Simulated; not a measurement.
# TePb: a line through an energy map

How does the energy of TePb (Fm-3m, No. 225; 2 atoms in the cell) vary with equal normal strain along x, y and z, at amplitude of mode 4 (20 cm⁻¹) = −0.088 Å?

Method: DFT PBE, scalar-relativistic, plane waves, PAW.

11 further runs of the same task are left out: 11 set aside as unsound or not needed.

## Step 1: Starting point

Symmetry: Fm-3m, No. 225, cubic system. Conventional cell: a = 6.570 Å, b = 6.570 Å, c = 6.570 Å, α = 90.00°, β = 90.00°, γ = 90.00°. Te (site symmetry m-3m) is surrounded by 6 Pb at 3.28 Å. Pb (site symmetry m-3m) has 6 Te at 3.28 Å as nearest neighbours.

Coordinates:

```
CELL_PARAMETERS angstrom
0.00000 3.28475 3.28475
3.28475 0.00000 3.28475
3.28475 3.28475 0.00000
ATOMIC_POSITIONS crystal
Te 0.50000 0.50000 0.50000
Pb 0.00000 0.00000 0.00000
```

This cell was relaxed beforehand with the same method: volume 35.44 Å³/atom, gap on the mesh 0.83 eV.

## Step 2: Plan of the line

The energy is mapped over a normal mode and a strain (zone-centre modes of the cell shown) (x along [1 0 0], y along [0 1 0], z along [0 0 1] of the conventional cell).

The axes are (1) amplitude of mode 4 (20 cm⁻¹), largest displacement in the unstrained cell: 11 values from −0.220 Å; (2) equal normal strain along x, y and z: 7 values from −2.50 %.

Nothing else is relaxed (the pattern is fixed in fractional coordinates). Energies count from the relaxed high-symmetry cell. Points are written as (first, second).

The modes come from a phonon run on the reference cell, made beforehand.

Displacement patterns for an amplitude of 1 (Å):

```csv
atom,x1,y1,z1
Te1,1.000,0.000,0.000
Pb2,-0.616,0.000,0.000
```

## Step 3: Point (−0.088 Å, −1.67 %)

input.yaml

```yaml
crystal:
  lattice:
    - [0.0, 3.2298995555, 3.2298995555]
    - [3.2298995555, 0.0, 3.2298995555]
    - [3.2298995555, 3.2298995555, 0.0]
  atoms:
    - { symbol: Te, position: [0.5133952153, 0.4866047847, 0.4866047847] }
    - { symbol: Pb, position: [-0.008249177, 0.008249177, 0.008249177] }
basis:
  ecutwfc: 420
kpoints:
  mp_grid: { grid: [8, 8, 8] }
hamiltonian:
  xc: pbe
scf:
  occupations: { method: gaussian, width: 0.05 }
output:
  forces: true
  stress: true
  eigenvalues: true
  write_density: true
  write_potential: true
  elf: true
  volumetric_format: npy
```

Run with:

```
dft run input.yaml --threads 1 --pin off --max-ram 2048MiB --backend cpu --events-out ev --progress --plain --runs-dir out
```

Output, shortened:

```text
Warning: RAYON_NUM_THREADS=1 ignored (pool sized by the plan → 1); use --threads N
[...]
Pseudopotentials: kind: paw
Pseudopotential: Te, paw, valence charge 16, recommended cutoff 420 eV (normal), Te.paw
Pseudopotential: Pb, paw, valence charge 14, recommended cutoff 420 eV (normal), Pb.paw
Functional definition: PBE
[...]
Crystal: 2 atoms, lattice volume = 67.390 Å³
Basis set: ecut = 420 eV, 1363 PW (Γ), exchange–correlation on 64×64×64 points (8 copies of the dense FFT grid, shifted against one another)
Bands: 19, of which v1, the nominal top of the filled ones, is band 15 counted from 1 (14 counted from 0)
Symmetry: 8 space group operations
Space group: I4mm (ITA 107), of the structure as read, at distance tolerance 4.1e-5 Å
k-points: 59 of 512 (time reversal used)
[...]
SCF iter   1: F=—  HF=-18887.157719 eV  |F-HF|=—  |Δ(HF+E_count)|=         —  Δρ=6.64e-4  dr2=4.01e-4  ethr=1.77e-3  ⟨swp⟩=6.6  Hψ=5878  notcnv=0
[...]
SCF iter   6: F=-18887.155817 eV  HF=-18887.155817 eV  |F-HF|=1.75e-8  |Δ(HF+E_count)|=   1.41e-7  Δρ=5.25e-6  dr2=2.38e-8  ethr=3.33e-10  ⟨swp⟩=11.0  Hψ=8931  notcnv=0
[...]
SCF converged after 6 iterations
Free energy (F): -18887.155817 eV
[...]
E sigma→0 (E₀):  -18887.155817 eV
Fermi energy:    9.094031 eV
[...]
--- Forces (eV/Å), atoms counted from 1 ---
  atom   1  Te     0.12945744    -0.00000000    -0.00000000
  atom   2  Pb    -0.12939452     0.00000000     0.00000000
[...]
--- Stress (GPa, compression-positive) ---
        2.927108       0.000000       0.000000
        0.000000       2.166591       0.000000
        0.000000       0.000000       2.166591
  P = ⅓ Tr σ = 2.4201 GPa (24.201 kbar)
--- Band table (eV; the first three rows and the last of 59) ---
  k-point 0: bands = ["-27.4611", "-27.4565", "-27.4542", "-27.4542", "-27.4512", "-7.9998", "-7.9998", "-7.9916", "-7.9889", "-7.9889", "-3.3317", "3.1487", "7.3298", "7.3769", "7.3769", "12.6926", "12.6926", "12.8333", "14.5357"]
[...]
```

It took 6.2 s on 1 thread of Intel Xeon Platinum 8488C (Sapphire Rapids), shared host; peak memory 0.39 GiB.

Axes a, b and c in the maps are those of this run's conventional cell (a, b, c = 4.568, 4.568, 6.460 Å).

Density in a lattice plane of the grid's cell (edges 4.57 and 6.46 Å, at 0.000 of the third edge), which holds Te and Pb.

Values in e/Å³, 12 rows by 8 columns:
```
 3.49  1.43  0.22  0.05  0.04  0.05  0.22  1.43
 0.44  0.26  0.08  0.03  0.02  0.03  0.08  0.26
 0.16  0.11  0.05  0.02  0.02  0.02  0.05  0.11
 0.41  0.28  0.11  0.04  0.02  0.04  0.11  0.28
 3.76  1.05  0.26  0.07  0.04  0.07  0.26  1.04
17.02  4.43  0.42  0.09  0.05  0.09  0.42  4.43
 7.90  1.91  0.32  0.08  0.04  0.08  0.32  1.90
 0.65  0.44  0.15  0.05  0.02  0.05  0.15  0.43
 0.26  0.18  0.07  0.03  0.02  0.03  0.07  0.18
 0.67  0.36  0.10  0.03  0.02  0.03  0.10  0.36
 4.80  1.90  0.25  0.06  0.04  0.06  0.25  1.90
10.18  3.60  0.37  0.07  0.05  0.07  0.37  3.60
```
Columns run along the first of these edges and rows up along the second, over one cell in 8 and 12 even steps from the bottom left corner. Atoms in the plane (fractional): Te at (0.00, 0.49), Pb at (0.00, 0.01).

ELF in the same plane.

Ten even steps from ' ' (0.00) to '@' (0.67):
```
  ..==**++--..      ..--++**==..
==++**++==::..      ..::==++**++
****++==--..          ..--==++**
====--::..              ..::--==
==----::..              ..::----
%%%%%%**==::          ::==**%%%%
%%%%@@@@%%++::      ::++%%@@@@%%
++**##%%@@##--..  ..--##@@%%##**
  ::++##@@%%==..  ..==%%@@##++::
    ::**@@@@++..  ..++@@@@**::  
    --##@@@@++..  ..++@@@@##--  
::--**%%@@%%==..  ..==%%@@%%**--
####%%@@@@**--      --**@@@@%%##
@@@@@@%%**--..      ..--**%%@@@@
****++==::..          ..::==++**
====----::..          ..::----==
++++++==--..          ..--==++++
--==**++==::..      ..::==++**==
    ==**++--..      ..--++**==  
    ::**++--....  ....--++**::  
```
Columns run along the first of these edges and rows up along the second, over one cell in 16 and 20 even steps from the bottom left corner. Atoms in the plane (fractional): Te at (0.00, 0.49), Pb at (0.00, 0.01).

Both are smooth fields of the valence electrons: close to the nuclei they are not physical.

Maxima of ELF outside the ion cores: 0.68 beside Te, off the lines to its neighbours, 1.3 Å from Te; 0.63 on the Te–Pb line, 1.3 Å from Te.

Energy on the map's scale: 30 meV.

## Step 4: Grid point (−0.088 Å, 0.00 %)

input.yaml

```yaml
crystal:
  lattice:
    - [0.0, 3.2847549634, 3.2847549634]
    - [3.2847549634, 0.0, 3.2847549634]
    - [3.2847549634, 3.2847549634, 0.0]
  atoms:
    - { symbol: Te, position: [0.5133952153, 0.4866047847, 0.4866047847] }
    - { symbol: Pb, position: [-0.008249177, 0.008249177, 0.008249177] }
basis:
  ecutwfc: 420
kpoints:
  mp_grid: { grid: [8, 8, 8] }
hamiltonian:
  xc: pbe
scf:
  occupations: { method: gaussian, width: 0.05 }
output:
  forces: true
  stress: true
  eigenvalues: true
```

Run with:

```
dft run input.yaml --threads 1 --pin off --max-ram 2048MiB --backend cpu --events-out ev --progress --plain --runs-dir out
```

Output, shortened:

```text
Warning: RAYON_NUM_THREADS=1 ignored (pool sized by the plan → 1); use --threads N
[...]
[... 4 set-up lines as earlier in the session ...]
[...]
Crystal: 2 atoms, lattice volume = 70.882 Å³
Basis set: ecut = 420 eV, 1411 PW (Γ), exchange–correlation on 64×64×64 points (8 copies of the dense FFT grid, shifted against one another)
Bands: 19, of which v1, the nominal top of the filled ones, is band 15 counted from 1 (14 counted from 0)
[... 2 set-up lines as earlier in the session ...]
k-points: 59 of 512 (time reversal used)
[...]
SCF iter   1: F=—  HF=-18887.185128 eV  |F-HF|=—  |Δ(HF+E_count)|=         —  Δρ=6.57e-4  dr2=4.70e-4  ethr=1.77e-3  ⟨swp⟩=6.5  Hψ=5778  notcnv=0
[...]
SCF iter   6: F=-18887.183414 eV  HF=-18887.183414 eV  |F-HF|=2.03e-8  |Δ(HF+E_count)|=   3.20e-7  Δρ=5.74e-6  dr2=3.02e-8  ethr=3.33e-10  ⟨swp⟩=6.9  Hψ=5705  notcnv=0
[...]
SCF converged after 6 iterations
Free energy (F): -18887.183414 eV
[...]
E sigma→0 (E₀):  -18887.183414 eV
Fermi energy:    8.348146 eV
[...]
--- Forces (eV/Å), atoms counted from 1 ---
  atom   1  Te     0.05773254    -0.00000000     0.00000000
  atom   2  Pb    -0.05765590     0.00000000     0.00000000
[...]
--- Stress (GPa, compression-positive) ---
        0.629335       0.000000       0.000000
        0.000000       0.002033       0.000000
        0.000000       0.000000       0.002033
  P = ⅓ Tr σ = 0.2111 GPa (2.111 kbar)
--- Band table (eV; the first three rows and the last of 59) ---
  k-point 0: bands = ["-28.0622", "-28.0580", "-28.0565", "-28.0565", "-28.0537", "-8.7121", "-8.7105", "-8.7073", "-8.7038", "-8.7038", "-3.7111", "2.2371", "6.7310", "6.7779", "6.7779", "11.8572", "11.8572", "11.9858", "13.8615"]
[...]
```

Run time: 5.4 s. Hardware: 1 thread of Intel Xeon Platinum 8488C (Sapphire Rapids), shared host; peak memory 0.4 GiB.

That is 2.7 meV from the zero.

(Continued in part 2 of 2.)
